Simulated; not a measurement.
# Ge: stress in a strained cell

Ge is deformed so: z strained by +1 % at fixed volume. What stress and forces result, by LAPW, PAW and all-electron datasets made for the crystal?

Computed with an electronic-structure code (DFT r²SCAN, scalar-relativistic, unless a step's input says otherwise).

2 further runs of the same task are left out: 2 that didn't finish.

**1. The system as given**

Symmetry: I4_1/amd, No. 141, tetragonal system. Conventional cell: a = 5.149 Å, b = 5.149 Å, c = 2.795 Å, α = 90.00°, β = 90.00°, γ = 90.00°. Ge (site symmetry -4m2) has 6 Ge at 2.67 to 2.79 Å as nearest neighbours.

Structure file:

```cif
data_structure
_symmetry_space_group_name_H-M 'P 1'
_symmetry_Int_Tables_number 1
_cell_length_a 3.8998
_cell_length_b 3.8998
_cell_length_c 3.8998
_cell_angle_alpha 97.377
_cell_angle_beta 97.377
_cell_angle_gamma 138.005
_cell_volume 37.05
loop_
_atom_site_label
_atom_site_type_symbol
_atom_site_fract_x
_atom_site_fract_y
_atom_site_fract_z
_atom_site_occupancy
Ge1 Ge 0.25000 0.75000 0.50000 1
Ge2 Ge 0.50000 0.50000 0.00000 1
```

Atoms are numbered in the order of the input: Ge1, Ge2.

**2. After the deformation**

Space group I4_1/amd before, I4_1/amd after.

**3. LAPW, all electrons**

File input.yaml:

```yaml
crystal:
  lattice:
    - [-2.5617130162, 2.5617130162, 1.4113867696]
    - [2.5617130162, -2.5617130162, 1.4113867696]
    - [2.5617130162, 2.5617130162, -1.4113867696]
  atoms:
    - { symbol: Ge, position: [0.25, 0.75, 0.5] }
    - { symbol: Ge, position: [0.5, 0.5, 0.0] }
kpoints:
  mp_grid: { grid: [16, 16, 16] }
scf:
  occupations: { method: fermi_dirac, width: 0.05 }
hamiltonian:
  xc: r2scan
  pseudopotentials: { kind: all_electron, lapw: { basis_error: 0.0005 } }
output:
  forces: true
  stress: true
  eigenvalues: true
```

The run is started by

```
$ dft run input.yaml --threads 1 --pin off --max-ram 2048MiB --backend cpu --events-out ev --progress --plain --runs-dir out
```

What it wrote, cut to the lines that bear on the results:

```text
LAPW: plane waves up to 8.551 Å⁻¹, error target 5.0e-4 eV per atom; small_component_spin mean_spin; Ge in spheres of 1.329 Å, 22 of its electrons in bands, Dirac shells []
[...]
Pseudopotentials: kind: all_electron
Pseudopotential: Ge, LAPW, valence charge 22, Koelling and Harmon's equation, gaussian nucleus
Functional definition: r2SCAN
[...]
Crystal: 2 atoms, lattice volume = 37.048 Å³
Basis set: ecut = 278.5861016375063 eV, 399 PW (Γ), FFT grids on a1+a2, a2, a3, exchange–correlation at level 3
Bands: 27, of which v1, the nominal top of the filled ones, is band 22 counted from 1 (21 counted from 0)
Symmetry: 16 space group operations
Space group: I41/amd (ITA 141), of the structure as read, at distance tolerance 3.3e-5 Å
k-points: 349 of 4096
[...]
SCF iter   1: F=—  HF=-114251.550268 eV  |F-HF|=—  |Δ(HF+E_count)|=         —  Δρ=1.44e-2  dr2=4.88e-2  dr2_τ=4.79e-3  ethr=1.11e-4  ⟨swp⟩=3.0  Hψ=62618  notcnv=0
[...]
the basis was enlarged: its passes take 683.3 KiB over the memory plan, 1 of 1 planned eigensolver slots
[...]
SCF iter   8: F=-114251.668087 eV  HF=-114251.668087 eV  |F-HF|=1.67e-8  |Δ(HF+E_count)|=   4.54e-8  Δρ=6.86e-6  dr2=9.22e-9  dr2_τ=3.55e-10  ethr=3.98e-10  ⟨swp⟩=3.0  Hψ=28105  notcnv=0
[...]
SCF converged after 8 iterations
Free energy (F): -114251.668087 eV
[...]
E sigma→0 (E₀):  -114251.665337 eV
Entropy (-TS):   -0.005499 eV (-2.749 meV/atom)
Fermi energy:    12.816626 eV
[...]
--- Forces (eV/Å), atoms counted from 1 ---
  atom   1  Ge     0.00000000    -0.00000000     0.00000000
  atom   2  Ge    -0.00000000     0.00000000     0.00000000
[...]
--- Stress (GPa, compression-positive) ---
        0.719176       0.000000      -0.000000
        0.000000       0.719176       0.000000
       -0.000000       0.000000       0.301329
  P = ⅓ Tr σ = 0.5799 GPa (5.799 kbar)
--- Band table (eV; the first three rows and the last of 349) ---
[...]
```

Run time: 1.8 min. Hardware: 1 thread, shared host.

In short: pressure 0.58 GPa; no gap.

**4. Frozen-core PAW**

input.yaml: that of step 3 with these lines changed.

```diff
@@ -14,3 +14,3 @@
   xc: r2scan
-  pseudopotentials: { kind: all_electron, lapw: { basis_error: 0.0005 } }
+  pseudopotentials: { kind: paw }
 output:
@@ -19 +19,2 @@
   eigenvalues: true
+  efg: { contact_densities: true }
```

The run is started by

```
$ dft run input.yaml --threads 1 --pin off --max-ram 2048MiB --backend cpu --events-out ev --progress --plain --runs-dir out
```

What it wrote, cut to the lines that bear on the results:

```text
[...]
Pseudopotentials: kind: paw
Pseudopotential: Ge, paw, valence charge 14, recommended cutoff 500 eV (meta_gga)
[... 1 set-up line as earlier in the session ...]
[...]
Crystal: 2 atoms, lattice volume = 37.048 Å³
Basis set: ecut = 500 eV, 925 PW (Γ), exchange–correlation on 120×120×120 points (64 copies of the dense FFT grid, shifted against one another)
Bands: 18, of which v1, the nominal top of the filled ones, is band 14 counted from 1 (13 counted from 0)
[... 2 set-up lines as earlier in the session ...]
k-points: 349 of 4096
[...]
SCF iter   1: F=—  HF=-8605.062067 eV  |F-HF|=—  |Δ(HF+E_count)|=         —  Δρ=7.02e-3  dr2=5.75e-3  dr2_τ=1.83e-3  ethr=1.77e-3  ⟨swp⟩=5.8  Hψ=26616  notcnv=0
[...]
  atom   1  Ge     0.00000000     0.00000000     0.00000000
  atom   2  Ge    -0.00000000     0.00000000     0.00000000
[...]
--- Stress (GPa, compression-positive) ---
        0.788412       0.000000      -0.000000
        0.000000       0.788412       0.000000
        0.000000      -0.000000       0.334118
  P = ⅓ Tr σ = 0.6370 GPa (6.370 kbar)
--- PAW observables at the nuclei: V_zz in 10²¹ V/m², potentials from the cell's mean, atoms counted from 1 ---
  atom   1  Ge V_zz =    +3.342417   η = 0.0000   by run symmetry: allowed
            electrostatic potential = -4325.038876 V   contact ρ = 210086.116331 e/Å³
  atom   2  Ge V_zz =    +3.342417   η = 0.0000   by run symmetry: allowed
            electrostatic potential = -4325.038876 V   contact ρ = 210086.116331 e/Å³
--- Band table (eV; the first three rows and the last of 349) ---
  k-point 0: bands = ["-14.3590", "-14.3019", "-14.2746", "-14.2688", "-14.1639", "-14.1639", "-14.1571", "-14.1571", "-14.0819", "-14.0138", "-2.8593", "7.1510", "8.6076", "8.6076", "14.8831", "19.1996", "19.1996", "19.3803"]
[...]
```

It took 29 s on 1 thread, shared host.

Result: pressure 0.64 GPa; no gap; Vzz Ge1 3.34 (η = 0.00) (10²¹ V/m²).

**5. All-electron PAW on datasets made for the crystal**

input.yaml: that of step 4 with these lines changed.

```diff
@@ -14,3 +14,3 @@
   xc: r2scan
-  pseudopotentials: { kind: paw }
+  pseudopotentials: { kind: all_electron, datasets: crystal }
 output:
```

The run is started by

```
$ dft run input.yaml --threads 1 --pin off --max-ram 2048MiB --backend cpu --events-out ev --progress --plain --runs-dir out
```

What it wrote, cut to the lines that bear on the results:

```text
[...]
band count auto-derived: 20 (N_el = 28.0; filled up to band 14; 18 by the electrons, moments and atoms)
[...]
[... 1 set-up line as earlier in the session ...]
Pseudopotential: Ge, paw, valence charge 14, recommended cutoff 260 eV (normal), Koelling and Harmon's equation, gaussian nucleus
[... 1 set-up line as earlier in the session ...]
[...]
Crystal: 2 atoms, lattice volume = 37.048 Å³
Basis set: ecut = 260 eV, 351 PW (Γ), exchange–correlation on 90×90×90 points (27 copies of the dense FFT grid, shifted against one another)
Bands: 20, of which v1, the nominal top of the filled ones, is band 14 counted from 1 (13 counted from 0)
[... 2 set-up lines as earlier in the session ...]
k-points: 349 of 4096
[...]
  atom   1  Ge    -0.00000000    -0.00000000     0.00000000
  atom   2  Ge     0.00000000    -0.00000000     0.00000000
[...]
--- Stress (GPa, compression-positive) ---
        0.716922       0.000000      -0.000000
        0.000000       0.716922       0.000000
       -0.000000      -0.000000       0.295119
  P = ⅓ Tr σ = 0.5763 GPa (5.763 kbar)
--- PAW observables at the nuclei: V_zz in 10²¹ V/m², potentials from the cell's mean, atoms counted from 1 ---
  atom   1  Ge V_zz =    +3.421808   η = 0.0000   by run symmetry: allowed
            electrostatic potential = -4324.926416 V   contact ρ = 210020.110955 e/Å³
  atom   2  Ge V_zz =    +3.421808   η = 0.0000   by run symmetry: allowed
            electrostatic potential = -4324.926416 V   contact ρ = 210020.110955 e/Å³
--- Band table (eV; the first three rows and the last of 349) ---
  k-point 0: bands = ["-12.6874", "-12.6292", "-12.6049", "-12.5961", "-12.4930", "-12.4930", "-12.4861", "-12.4861", "-12.4131", "-12.3437", "-1.1498", "8.8658", "10.3136", "10.3136", "16.5845", "20.9084", "20.9084", "21.0874"]
[...]
```

Run time: 84 s. Hardware: 1 thread, shared host.

Result: pressure 0.58 GPa; no gap; Vzz Ge1 3.42 (η = 0.00) (10²¹ V/m²).

**6. Side by side**

Stress (GPa, compression positive):

| method | xx | yy | zz | yz | xz | xy |
| --- | --- | --- | --- | --- | --- | --- |
| LAPW | 0.72 | 0.72 | 0.30 | 0.00 | 0.00 | 0.00 |
| PAW | 0.79 | 0.79 | 0.33 | 0.00 | 0.00 | 0.00 |
| crystal datasets | 0.72 | 0.72 | 0.30 | 0.00 | 0.00 | 0.00 |

```
          method  pressure (GPa)  Vzz Ge1 (10²¹ V/m²)  SCF cycles, all passes     time
            LAPW            0.58                    –                       8  1.8 min
             PAW            0.64                 3.34                       6     29 s
crystal datasets            0.58                 3.42                       9     84 s
```

**7. Outcome**

| quantity | value |
| --- | --- |
| pressure | LAPW 0.58, PAW 0.64, crystal datasets 0.58 GPa |
| largest shear or deviatoric stress (LAPW) | 0.28 GPa |

In words: The largest part of the stress beyond the pressure is 0.28 GPa in size, in the zz component; the atoms are carried along and not relaxed. No run of the undeformed cell stands beside it, so the pressure holds what the given cell had before the change. PAW: stress within 0.07 GPa of LAPW. Crystal datasets: stress within 0.01 GPa of LAPW.
